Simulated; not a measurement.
**YN₂ (quartet): wB97M-V, B2PLYP, RPA-PBE over vertical spin and charge gaps, def2-SVP**

Aim: run YN₂ (quartet) with these functionals over vertical spin and charge gaps, and hold them against the top wave-function level at the same points.

Computed with an electronic-structure code, Gaussian basis. Level: def2-SVP, all electrons in the functionals, frozen cores in the correlation of double hybrids and RPA.

Plan: wB97M-V, B2PLYP, RPA-PBE, at charge 0, quartet; charge 0, doublet; charge 0, sextet; charge 1, triplet; charge 1, quintet.

16 further runs of the same task are left out: 11 for a known fault of the program, 5 set aside as unsound or not needed.

### Step 1. The system

The geometry is a PBE0/def2-TZVP stationary point (not a proven minimum). No spin-orbit coupling is included. Elements past krypton take def2 core potentials.

3 atoms, charge 0, spin multiplicity 4.

Atoms are counted from 1 here; the program's logs count them from 0.

Bond lengths: Y1–N2 1.959 Å, Y1–N3 1.959 Å. Angles: N2–Y1–N3 106.4°.

No dispersion term is added; wB97M-V holds VV10 nonlocal correlation.

The geometry shown and the zero of energy belong to the point charge 0, quartet. The yardstick, UCCSD(T), and other wave-function levels (R restricted, U unrestricted, valence and pair active spaces) come from earlier runs.

### Step 2. wB97M-V, charge 0, quartet

in.yaml

```yaml
crystal:
  periodic: [false, false, false]
  atoms:
    - {symbol: Y, position_ang: [0.000000, -0.281190, 0.000000]}
    - {symbol: N, position_ang: [0.000000, 0.892411, -1.568635]}
    - {symbol: N, position_ang: [0.000000, 0.892411, 1.568635]}
basis:
  gaussian: {orbitals: def2-SVP}
magnetization: {spin_polarized: true, initial_magnetization: 3}
hamiltonian: {xc: {name: wB97M-V}}
output: {forces: true, orbitals: {seedname: orbitals}}
```

Launch:

```bash
$ dft run in.yaml --threads 1 --pin off --events-out ev --progress --plain --max-ram 4096MiB --backend cpu
```

Standard output, cut to the lines that bear on the results:

```text
Functional definition: wB97M-V
  name "wB97M-V"
  cite "Mardirossian & Head-Gordon, J. Chem. Phys. 144, 214110 (2016) doi:10.1063/1.4952647"
  cite "Becke, J. Chem. Phys. 107, 8554 (1997) doi:10.1063/1.475007"
  cite "Vydrov & Van Voorhis, J. Chem. Phys. 133, 244103 (2010) doi:10.1063/1.3521275"
  # Of w^i u^j: cxij and so on, Table III.
[...]
  gx(w, u) = 1 - cx + cx01*u + cx10*w
  gss(w, u) = css00 + css04*u^4 + css10*w + css20*w^2 + css43*w^4*u^3
  gos(w, u) = cos00 + cos10*w + (cos20 + cos21*u)*w^2 + (cos60 + cos61*u)*w^6
[...]
      + integral(e_c_pw_mod_opposite_spin*gos(b97_w_opposite, b97_u_opposite)) + vv10(b, c)
595 factors; integrals over basis functions are off by at most 4.5e-4 eV
149 factors; integrals over basis functions are off by at most 3.2e-5 eV
[...]
mean field -4010.54863795 eV, -147.3849439972 hartree, gradient 3.5e-6 eV, S^2 3.847272; 8 other end points of the search recorded, 0 dependent functions left out
[...]
reference -4010.54869041 eV, -147.3849459252 hartree; 14, 11 occupied and 45, 48 virtual orbitals, 595 factors
Total energy: -4010.54869041 eV, -147.3849459252 hartree
Atom 0 at     0.000000    -0.281190     0.000000 Å, force    -0.000000    -0.300915     0.000000 eV/Å
Atom 1 at     0.000000     0.892411    -1.568635 Å, force     0.000000     0.150458    -0.104916 eV/Å
Atom 2 at     0.000000     0.892411     1.568635 Å, force     0.000000     0.150458     0.104916 eV/Å
Dipole moment:    -0.000000    -1.635321    -0.000000 e Å
```

Run time: 64 s. Hardware: 1 thread of AMD EPYC 7R13, shared host; peak memory 0.33 GiB.

From the report: ⟨S²⟩ of the determinant 3.847 (pure quartet: 3.75).

### Step 3. wB97M-V, charge 0, doublet

in.yaml: that of step 2 with these lines changed.

```diff
@@ -8,3 +8,3 @@
   gaussian: {orbitals: def2-SVP}
-magnetization: {spin_polarized: true, initial_magnetization: 3}
+magnetization: {spin_polarized: true, initial_magnetization: 1}
 hamiltonian: {xc: {name: wB97M-V}}
```

Same command.

Standard output, cut to the lines that bear on the results:

```text
Functional definition: wB97M-V
  name "wB97M-V"
  cite "Mardirossian & Head-Gordon, J. Chem. Phys. 144, 214110 (2016) doi:10.1063/1.4952647"
  cite "Becke, J. Chem. Phys. 107, 8554 (1997) doi:10.1063/1.475007"
  cite "Vydrov & Van Voorhis, J. Chem. Phys. 133, 244103 (2010) doi:10.1063/1.3521275"
  # Of w^i u^j: cxij and so on, Table III.
[...]
  gx(w, u) = 1 - cx + cx01*u + cx10*w
  gss(w, u) = css00 + css04*u^4 + css10*w + css20*w^2 + css43*w^4*u^3
  gos(w, u) = cos00 + cos10*w + (cos20 + cos21*u)*w^2 + (cos60 + cos61*u)*w^6
[...]
      + integral(e_c_pw_mod_opposite_spin*gos(b97_w_opposite, b97_u_opposite)) + vv10(b, c)
595 factors; integrals over basis functions are off by at most 4.5e-4 eV
149 factors; integrals over basis functions are off by at most 3.2e-5 eV
[...]
mean field -4010.36316131 eV, -147.3781278564 hartree, gradient 2.6e-6 eV, S^2 1.665071; 15 other end points of the search recorded, 0 dependent functions left out
[...]
reference -4010.36321123 eV, -147.3781296908 hartree; 13, 12 occupied and 46, 47 virtual orbitals, 595 factors
WARN: the results are in doubt because the forces break the atoms' symmetry
Total energy: -4010.36321123 eV, -147.3781296908 hartree
Atom 0 at     0.000000    -0.281190     0.000000 Å, force    -0.000000     0.037404    -3.388814 eV/Å
Atom 1 at     0.000000     0.892411    -1.568635 Å, force     0.000000    -1.286401     1.453467 eV/Å
Atom 2 at     0.000000     0.892411     1.568635 Å, force     0.000000     1.248997     1.935347 eV/Å
Dipole moment:    -0.000000    -1.463190     0.516611 e Å
In doubt: the forces break the atoms' symmetry
```

Wall time 2.5 min (1 thread of AMD EPYC 7R13, shared host); peak memory 0.33 GiB.

From the report: ⟨S²⟩ of the determinant 1.665 (pure doublet: 0.75). The determinant is far from a pure spin state, so its energy mixes those of several spin states (harmless only where they are near-degenerate, as at dissociation). Mind the lines of doubt at the end of the log.

From charge 0, quartet: +4.3 kcal/mol.

### Step 4. wB97M-V, charge 0, sextet

in.yaml: that of step 3 with these lines changed.

```diff
@@ -8,4 +8,4 @@
   gaussian: {orbitals: def2-SVP}
-magnetization: {spin_polarized: true, initial_magnetization: 1}
+magnetization: {spin_polarized: true, initial_magnetization: 5}
 hamiltonian: {xc: {name: wB97M-V}}
-output: {forces: true, orbitals: {seedname: orbitals}}
+output: {orbitals: {seedname: orbitals}}
```

Same command.

Standard output, cut to the lines that bear on the results:

```text
Functional definition: wB97M-V
  name "wB97M-V"
  cite "Mardirossian & Head-Gordon, J. Chem. Phys. 144, 214110 (2016) doi:10.1063/1.4952647"
  cite "Becke, J. Chem. Phys. 107, 8554 (1997) doi:10.1063/1.475007"
  cite "Vydrov & Van Voorhis, J. Chem. Phys. 133, 244103 (2010) doi:10.1063/1.3521275"
  # Of w^i u^j: cxij and so on, Table III.
[...]
  gx(w, u) = 1 - cx + cx01*u + cx10*w
  gss(w, u) = css00 + css04*u^4 + css10*w + css20*w^2 + css43*w^4*u^3
  gos(w, u) = cos00 + cos10*w + (cos20 + cos21*u)*w^2 + (cos60 + cos61*u)*w^6
[...]
      + integral(e_c_pw_mod_opposite_spin*gos(b97_w_opposite, b97_u_opposite)) + vv10(b, c)
595 factors; integrals over basis functions are off by at most 4.5e-4 eV
149 factors; integrals over basis functions are off by at most 3.2e-5 eV
[...]
mean field -4008.90799206 eV, -147.3246513727 hartree, gradient 1.1e-6 eV, S^2 8.782410; 7 other end points of the search recorded, 0 dependent functions left out
reference -4008.90804376 eV, -147.3246532728 hartree; 15, 10 occupied and 44, 49 virtual orbitals, 595 factors
Total energy: -4008.90804376 eV, -147.3246532728 hartree
```

It took 74 s on 1 thread of AMD EPYC 7R13, shared host; peak memory 0.33 GiB.

From the report: ⟨S²⟩ of the determinant 8.782 (pure sextet: 8.75).

From charge 0, quartet: +37.8 kcal/mol.

### Step 5. wB97M-V, charge 1, triplet

in.yaml: that of step 4 with these lines changed.

```diff
@@ -8,4 +8,5 @@
   gaussian: {orbitals: def2-SVP}
-magnetization: {spin_polarized: true, initial_magnetization: 5}
+total_charge: 1
+magnetization: {spin_polarized: true, initial_magnetization: 2}
 hamiltonian: {xc: {name: wB97M-V}}
-output: {orbitals: {seedname: orbitals}}
+output: {forces: true, orbitals: {seedname: orbitals}}
```

Launched as before.

Standard output, cut to the lines that bear on the results:

```text
Functional definition: wB97M-V
  name "wB97M-V"
  cite "Mardirossian & Head-Gordon, J. Chem. Phys. 144, 214110 (2016) doi:10.1063/1.4952647"
  cite "Becke, J. Chem. Phys. 107, 8554 (1997) doi:10.1063/1.475007"
  cite "Vydrov & Van Voorhis, J. Chem. Phys. 133, 244103 (2010) doi:10.1063/1.3521275"
  # Of w^i u^j: cxij and so on, Table III.
[...]
  gx(w, u) = 1 - cx + cx01*u + cx10*w
  gss(w, u) = css00 + css04*u^4 + css10*w + css20*w^2 + css43*w^4*u^3
  gos(w, u) = cos00 + cos10*w + (cos20 + cos21*u)*w^2 + (cos60 + cos61*u)*w^6
[...]
      + integral(e_c_pw_mod_opposite_spin*gos(b97_w_opposite, b97_u_opposite)) + vv10(b, c)
595 factors; integrals over basis functions are off by at most 4.5e-4 eV
149 factors; integrals over basis functions are off by at most 3.2e-5 eV
[...]
mean field -4002.53842407 eV, -147.0905740665 hartree, gradient 6.6e-9 eV, S^2 2.915885; 22 other end points of the search recorded, 0 dependent functions left out
[...]
reference -4002.53849951 eV, -147.0905768389 hartree; 13, 11 occupied and 46, 48 virtual orbitals, 595 factors
WARN: the results are in doubt because the forces break the atoms' symmetry
Total energy: -4002.53849951 eV, -147.0905768389 hartree
Atom 0 at     0.000000    -0.281190     0.000000 Å, force    -0.000000    -2.024365     0.021464 eV/Å
Atom 1 at     0.000000     0.892411    -1.568635 Å, force     0.000000     1.020212    -1.194562 eV/Å
Atom 2 at     0.000000     0.892411     1.568635 Å, force     0.000000     1.004153     1.173098 eV/Å
Dipole moment:    -0.000000    -1.153706    -0.000529 e Å
In doubt: the forces break the atoms' symmetry
```

Run time: 4.6 min. Hardware: 1 thread of AMD EPYC 7R13, shared host; peak memory 0.34 GiB.

From the report: ⟨S²⟩ of the determinant 2.916 (pure triplet: 2.00). The determinant is far from a pure spin state, so its energy mixes those of several spin states (harmless only where they are near-degenerate, as at dissociation). The program marks this result as in doubt; its last lines say why.

From charge 0, quartet: +184.7 kcal/mol.

### Step 6. wB97M-V, charge 1, quintet

in.yaml: that of step 5 with these lines changed.

```diff
@@ -9,3 +9,3 @@
 total_charge: 1
-magnetization: {spin_polarized: true, initial_magnetization: 2}
+magnetization: {spin_polarized: true, initial_magnetization: 4}
 hamiltonian: {xc: {name: wB97M-V}}
```

Launched as before.

Standard output, cut to the lines that bear on the results:

```text
Functional definition: wB97M-V
  name "wB97M-V"
  cite "Mardirossian & Head-Gordon, J. Chem. Phys. 144, 214110 (2016) doi:10.1063/1.4952647"
  cite "Becke, J. Chem. Phys. 107, 8554 (1997) doi:10.1063/1.475007"
  cite "Vydrov & Van Voorhis, J. Chem. Phys. 133, 244103 (2010) doi:10.1063/1.3521275"
  # Of w^i u^j: cxij and so on, Table III.
[...]
  gx(w, u) = 1 - cx + cx01*u + cx10*w
  gss(w, u) = css00 + css04*u^4 + css10*w + css20*w^2 + css43*w^4*u^3
  gos(w, u) = cos00 + cos10*w + (cos20 + cos21*u)*w^2 + (cos60 + cos61*u)*w^6
[...]
      + integral(e_c_pw_mod_opposite_spin*gos(b97_w_opposite, b97_u_opposite)) + vv10(b, c)
595 factors; integrals over basis functions are off by at most 4.5e-4 eV
149 factors; integrals over basis functions are off by at most 3.2e-5 eV
[...]
mean field -4003.08150407 eV, -147.1105318885 hartree, gradient 1.3e-7 eV, S^2 6.052895; 7 other end points of the search recorded, 0 dependent functions left out
[...]
reference -4003.08158014 eV, -147.1105346841 hartree; 14, 10 occupied and 45, 49 virtual orbitals, 595 factors
WARN: the results are in doubt because the forces break the atoms' symmetry
Total energy: -4003.08158014 eV, -147.1105346841 hartree
Atom 0 at     0.000000    -0.281190     0.000000 Å, force    -0.000000    -2.412184     0.953698 eV/Å
Atom 1 at     0.000000     0.892411    -1.568635 Å, force     0.000000     1.562855    -1.950077 eV/Å
Atom 2 at     0.000000     0.892411     1.568635 Å, force     0.000000     0.849330     0.996379 eV/Å
Dipole moment:    -0.000000    -1.152936    -0.098888 e Å
In doubt: the forces break the atoms' symmetry
```

Run time: 56 s. Hardware: 1 thread of AMD EPYC 7R13, shared host; peak memory 0.33 GiB.

From the report: ⟨S²⟩ of the determinant 6.053 (pure quintet: 6.00). Mind the lines of doubt at the end of the log.

From charge 0, quartet: +172.2 kcal/mol.

### Step 7. B2PLYP, charge 0, quartet

in.yaml

```yaml
crystal:
  periodic: [false, false, false]
  atoms:
    - {symbol: Y, position_ang: [0.000000, -0.281190, 0.000000]}
    - {symbol: N, position_ang: [0.000000, 0.892411, -1.568635]}
    - {symbol: N, position_ang: [0.000000, 0.892411, 1.568635]}
basis:
  gaussian: {orbitals: def2-SVP}
magnetization: {spin_polarized: true, initial_magnetization: 3}
hamiltonian: {xc: {name: B2PLYP}}
correlation: {electrons: outside_noble_gas}
```

Launched as before.

Standard output, cut to the lines that bear on the results:

```text
Functional definition: B2PLYP
  name "B2PLYP"
  cite "Grimme, J. Chem. Phys. 124, 034108 (2006) doi:10.1063/1.2148954"
  cite "Becke, Phys. Rev. A 38, 3098 (1988) doi:10.1103/PhysRevA.38.3098"
  cite "Lee, Yang & Parr, Phys. Rev. B 37, 785 (1988) doi:10.1103/PhysRevB.37.785"
[...]
595 factors; integrals over basis functions are off by at most 4.5e-4 eV
[...]
mean field -4004.02346895 eV, -147.1451484594 hartree, gradient 7.2e-7 eV, S^2 3.916521; 12 other end points of the search recorded, 0 dependent functions left out
6 core orbitals not correlated: weight in the atoms' cores, before any rotation towards them, 0.947 or more for the frozen orbitals, at most 0.044 for the correlated occupied ones
reference -4004.02360992 eV, -147.1451536401 hartree; 8, 5 occupied and 45, 48 virtual orbitals, 595 factors
second order -11.05475731 eV of doubles, -0.00000000 eV of singles
Total energy: -4007.00839440 eV, -147.2548424463 hartree
```

Run time: 35 s. Hardware: 1 thread of AMD EPYC 7R13, shared host.

From the report: ⟨S²⟩ of the determinant 3.917 (pure quartet: 3.75).

### Step 8. B2PLYP, charge 0, doublet

in.yaml: that of step 7 with these lines changed.

```diff
@@ -8,3 +8,3 @@
   gaussian: {orbitals: def2-SVP}
-magnetization: {spin_polarized: true, initial_magnetization: 3}
+magnetization: {spin_polarized: true, initial_magnetization: 1}
 hamiltonian: {xc: {name: B2PLYP}}
```

Launched as before.

Standard output, cut to the lines that bear on the results:

```text
Functional definition: B2PLYP
  name "B2PLYP"
  cite "Grimme, J. Chem. Phys. 124, 034108 (2006) doi:10.1063/1.2148954"
  cite "Becke, Phys. Rev. A 38, 3098 (1988) doi:10.1103/PhysRevA.38.3098"
  cite "Lee, Yang & Parr, Phys. Rev. B 37, 785 (1988) doi:10.1103/PhysRevB.37.785"
[...]
595 factors; integrals over basis functions are off by at most 4.5e-4 eV
[...]
mean field -4003.80722258 eV, -147.1372015517 hartree, gradient 3.0e-6 eV, S^2 1.720526; 17 other end points of the search recorded, 0 dependent functions left out
6 core orbitals not correlated: weight in the atoms' cores, before any rotation towards them, 0.939 or more for the frozen orbitals, at most 0.050 for the correlated occupied ones
reference -4003.80735742 eV, -147.1372065070 hartree; 7, 6 occupied and 46, 47 virtual orbitals, 595 factors
second order -11.40218240 eV of doubles, -0.00000000 eV of singles
Total energy: -4006.88594667 eV, -147.2503425752 hartree
```

Run time: 51 s. Hardware: 1 thread of AMD EPYC 7R13, shared host.

From the report: ⟨S²⟩ of the determinant 1.721 (pure doublet: 0.75). The determinant is far from a pure spin state, so its energy mixes those of several spin states (harmless only where they are near-degenerate, as at dissociation).

From charge 0, quartet: +2.8 kcal/mol.

### Step 9. B2PLYP, charge 0, sextet

in.yaml: that of step 8 with these lines changed.

```diff
@@ -8,3 +8,3 @@
   gaussian: {orbitals: def2-SVP}
-magnetization: {spin_polarized: true, initial_magnetization: 1}
+magnetization: {spin_polarized: true, initial_magnetization: 5}
 hamiltonian: {xc: {name: B2PLYP}}
```

Launched as before.

Standard output, cut to the lines that bear on the results:

```text
Functional definition: B2PLYP
  name "B2PLYP"
  cite "Grimme, J. Chem. Phys. 124, 034108 (2006) doi:10.1063/1.2148954"
  cite "Becke, Phys. Rev. A 38, 3098 (1988) doi:10.1103/PhysRevA.38.3098"
  cite "Lee, Yang & Parr, Phys. Rev. B 37, 785 (1988) doi:10.1103/PhysRevB.37.785"
[...]
595 factors; integrals over basis functions are off by at most 4.5e-4 eV
[...]
mean field -4003.00582850 eV, -147.1077508627 hartree, gradient 1.6e-6 eV, S^2 8.784814; 9 other end points of the search recorded, 0 dependent functions left out
6 core orbitals not correlated: weight in the atoms' cores, before any rotation towards them, 0.936 or more for the frozen orbitals, at most 0.048 for the correlated occupied ones
reference -4003.00596588 eV, -147.1077559113 hartree; 9, 4 occupied and 44, 49 virtual orbitals, 595 factors
second order -8.32897394 eV of doubles, -0.00000000 eV of singles
Total energy: -4005.25478885 eV, -147.1903986310 hartree
```

Run time: 43 s. Hardware: 1 thread of AMD EPYC 7R13, shared host.

From the report: ⟨S²⟩ of the determinant 8.785 (pure sextet: 8.75).

From charge 0, quartet: +40.4 kcal/mol.

### Step 10. B2PLYP, charge 1, triplet

in.yaml: that of step 9 with these lines changed.

```diff
@@ -8,3 +8,4 @@
   gaussian: {orbitals: def2-SVP}
-magnetization: {spin_polarized: true, initial_magnetization: 5}
+total_charge: 1
+magnetization: {spin_polarized: true, initial_magnetization: 2}
 hamiltonian: {xc: {name: B2PLYP}}
```

Launched as before.

Standard output, cut to the lines that bear on the results:

```text
Functional definition: B2PLYP
  name "B2PLYP"
  cite "Grimme, J. Chem. Phys. 124, 034108 (2006) doi:10.1063/1.2148954"
  cite "Becke, Phys. Rev. A 38, 3098 (1988) doi:10.1103/PhysRevA.38.3098"
  cite "Lee, Yang & Parr, Phys. Rev. B 37, 785 (1988) doi:10.1103/PhysRevB.37.785"
[...]
595 factors; integrals over basis functions are off by at most 4.5e-4 eV
[...]
mean field -3996.69389281 eV, -146.8757915044 hartree, gradient 2.3e-6 eV, S^2 2.966280; 20 other end points of the search recorded, 0 dependent functions left out
6 core orbitals not correlated: weight in the atoms' cores, before any rotation towards them, 0.954 or more for the frozen orbitals, at most 0.036 for the correlated occupied ones
reference -3996.69405549 eV, -146.8757974827 hartree; 7, 5 occupied and 46, 48 virtual orbitals, 595 factors
second order -8.47845433 eV of doubles, -0.00000000 eV of singles
Total energy: -3998.98323816 eV, -146.9599233941 hartree
```

Run time: 84 s. Hardware: 1 thread of AMD EPYC 7R13, shared host.

From the report: ⟨S²⟩ of the determinant 2.966 (pure triplet: 2.00). The determinant is far from a pure spin state, so its energy mixes those of several spin states (harmless only where they are near-degenerate, as at dissociation).

From charge 0, quartet: +185.1 kcal/mol.

### Step 11. B2PLYP, charge 1, quintet

in.yaml: that of step 10 with these lines changed.

```diff
@@ -9,3 +9,3 @@
 total_charge: 1
-magnetization: {spin_polarized: true, initial_magnetization: 2}
+magnetization: {spin_polarized: true, initial_magnetization: 4}
 hamiltonian: {xc: {name: B2PLYP}}
```

Same command.

Standard output, cut to the lines that bear on the results:

```text
Functional definition: B2PLYP
  name "B2PLYP"
  cite "Grimme, J. Chem. Phys. 124, 034108 (2006) doi:10.1063/1.2148954"
  cite "Becke, Phys. Rev. A 38, 3098 (1988) doi:10.1103/PhysRevA.38.3098"
  cite "Lee, Yang & Parr, Phys. Rev. B 37, 785 (1988) doi:10.1103/PhysRevB.37.785"
[...]
595 factors; integrals over basis functions are off by at most 4.5e-4 eV
[...]
mean field -3997.15819216 eV, -146.8928541907 hartree, gradient 1.1e-8 eV, S^2 6.067480; 11 other end points of the search recorded, 0 dependent functions left out
6 core orbitals not correlated: weight in the atoms' cores, before any rotation towards them, 0.947 or more for the frozen orbitals, at most 0.039 for the correlated occupied ones
reference -3997.15835465 eV, -146.8928601620 hartree; 8, 4 occupied and 45, 49 virtual orbitals, 595 factors
second order -8.45890247 eV of doubles, -0.00000000 eV of singles
Total energy: -3999.44225831 eV, -146.9767920737 hartree
```

Wall time 46 s (1 thread of AMD EPYC 7R13, shared host).

From the report: ⟨S²⟩ of the determinant 6.067 (pure quintet: 6.00).

From charge 0, quartet: +174.5 kcal/mol.

### Step 12. RPA-PBE, charge 0, quartet

in.yaml

```yaml
crystal:
  periodic: [false, false, false]
  atoms:
    - {symbol: Y, position_ang: [0.000000, -0.281190, 0.000000]}
    - {symbol: N, position_ang: [0.000000, 0.892411, -1.568635]}
    - {symbol: N, position_ang: [0.000000, 0.892411, 1.568635]}
basis:
  gaussian: {orbitals: def2-SVP}
magnetization: {spin_polarized: true, initial_magnetization: 3}
hamiltonian: {xc: {name: PBE}}
correlation: {method: rpa, electrons: outside_noble_gas}
```

Launched as before.

Standard output, cut to the lines that bear on the results:

```text
Functional definition: PBE
  name "PBE"
  cite "Perdew, Burke & Ernzerhof, Phys. Rev. Lett. 77, 3865 (1996) doi:10.1103/PhysRevLett.77.3865"
  parent pbe
[...]
595 factors; integrals over basis functions are off by at most 4.5e-4 eV
[...]
mean field -4010.84484356 eV, -147.3958293527 hartree, gradient 1.4e-6 eV, S^2 3.785975; 9 other end points of the search recorded, 0 dependent functions left out
6 core orbitals not correlated: weight in the atoms' cores, before any rotation towards them, 0.972 or more for the frozen orbitals, at most 0.028 for the correlated occupied ones
reference -3984.18693619 eV, -146.4161693261 hartree; 8, 5 occupied and 45, 48 virtual orbitals, 595 factors
Total energy: -3999.89287894 eV, -146.9933520762 hartree
```

It took 28 s on 1 thread of AMD EPYC 7R13, shared host.

From the report: ⟨S²⟩ of the determinant 3.786 (pure quartet: 3.75).

(Part 1 of 2 ends here.)
